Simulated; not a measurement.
# Ti3O5: a trial structure relaxed

Where does Ti3O5 go from the start given, structure reported for this formula (C2/c, No. 15)?

Computed with an electronic-structure code (DFT PBE, scalar-relativistic, plane waves, PAW, unless a step's input says otherwise).

Symmetry: C2/c, No. 15, monoclinic system. Conventional cell: a = 10.115 Å, b = 5.074 Å, c = 7.182 Å, α = 90.00°, β = 112.03°, γ = 90.00°. Ti (site symmetry 1) has 6 O at 1.89 to 2.18 Å as nearest neighbours. Ti (site symmetry -1) is surrounded by 6 O at 2.00 to 2.03 Å. O (site symmetry 1) has 3 Ti at 1.89 to 2.00 Å as nearest neighbours. O (site symmetry 1) has 4 Ti at 1.99 to 2.18 Å as nearest neighbours. Around O (site symmetry 2) lie 4 Ti at 2.03 to 2.07 Å.

Structure file:

```cif
data_structure
_symmetry_space_group_name_H-M 'C2/c'
_symmetry_Int_Tables_number 15
_cell_length_a 10.1150
_cell_length_b 5.0739
_cell_length_c 7.1817
_cell_angle_alpha 90.000
_cell_angle_beta 112.032
_cell_angle_gamma 90.000
_cell_volume 341.67
loop_
_atom_site_label
_atom_site_type_symbol
_atom_site_symmetry_multiplicity
_atom_site_Wyckoff_symbol
_atom_site_fract_x
_atom_site_fract_y
_atom_site_fract_z
_atom_site_occupancy
Ti1 Ti 8 f 0.87140 0.01260 0.28140 1
Ti2 Ti 4 b 0.00000 0.50000 0.00000 1
O1 O 8 f 0.68900 0.16460 0.15420 1
O2 O 8 f 0.58100 0.65650 0.94330 1
O3 O 4 e 0.00000 0.68770 0.75000 1
```

The structure above is the start of the run; the results belong to its end.

Formation energies count from the elements, computed with the same settings in runs not shown here.

```
                          quantity                                                                        value
               cell (conventional)  a = 10.171 Å, b = 5.058 Å, c = 7.247 Å, α = 90.00°, β = 112.17°, γ = 90.00°
                       space group                                                                C2/c (No. 15)
                            volume                                                                10.79 Å³/atom
                   gap on the mesh                                                                 none (metal)
formation energy from the elements                                                               -2.938 eV/atom
```

**Reading.** The space group stayed C2/c, and from the first guess the volume went from 10.68 to 10.79 Å³/atom. With -2.94 eV/atom it lies under the elements, which doesn't yet make it stable against other compounds of them. A spin-polarised run here lost its starting moments, which speaks against magnetism, though one start doesn't rule it out.

Q: Write the input and the launch command of the relaxation that these results rest on.

The input that was run (others would do too):

input.yaml reads:

```yaml
crystal:
  lattice:
    - [5.0574973894, -2.53695, 0.0]
    - [5.0574973894, 2.53695, 0.0]
    - [-2.6939770343, 0.0, 6.6572836716]
  atoms:
    - { symbol: Ti, position: [0.8588, 0.884, 0.2814] }
    - { symbol: Ti, position: [0.116, 0.1412, 0.2186] }
    - { symbol: Ti, position: [0.1412, 0.116, 0.7186] }
    - { symbol: Ti, position: [0.884, 0.8588, 0.7814] }
    - { symbol: Ti, position: [0.5, 0.5, 0.0] }
    - { symbol: Ti, position: [0.5, 0.5, 0.5] }
    - { symbol: O, position: [0.5244, 0.8536, 0.1542] }
    - { symbol: O, position: [0.1464, 0.4756, 0.3458] }
    - { symbol: O, position: [0.4756, 0.1464, 0.8458] }
    - { symbol: O, position: [0.8536, 0.5244, 0.6542] }
    - { symbol: O, position: [0.9245, 0.2375, 0.9433] }
    - { symbol: O, position: [0.7625, 0.0755, 0.5567] }
    - { symbol: O, position: [0.0755, 0.7625, 0.0567] }
    - { symbol: O, position: [0.2375, 0.9245, 0.4433] }
    - { symbol: O, position: [0.3123, 0.6877, 0.75] }
    - { symbol: O, position: [0.6877, 0.3123, 0.25] }
basis:
  ecutwfc: 420
kpoints:
  mp_grid: { grid: [8, 8, 6] }
hamiltonian:
  xc: pbe
scf:
  occupations: { method: gaussian, width: 0.1 }
output:
  forces: true
  stress: true
  eigenvalues: true
relax:
  adjacent_minimum: "off"
  f_tol: 0.01
  max_steps: 80
  cell: { stress_tol: 0.05 }
```

Launch:

```sh
$ dft run input.yaml --threads 4 --pin off --max-ram 10240MiB --backend cpu --events-out ev --progress --plain --runs-dir out
```

Wall times with 16 atoms in the input: PBE single point, 47 s; PBE cell relaxation, 4.8 min. They ran on 4 threads of Intel Xeon Platinum 8488C (Sapphire Rapids). The times give a sense of scale, and aren't a controlled comparison. The hosts were shared with other jobs. The program was a development build.
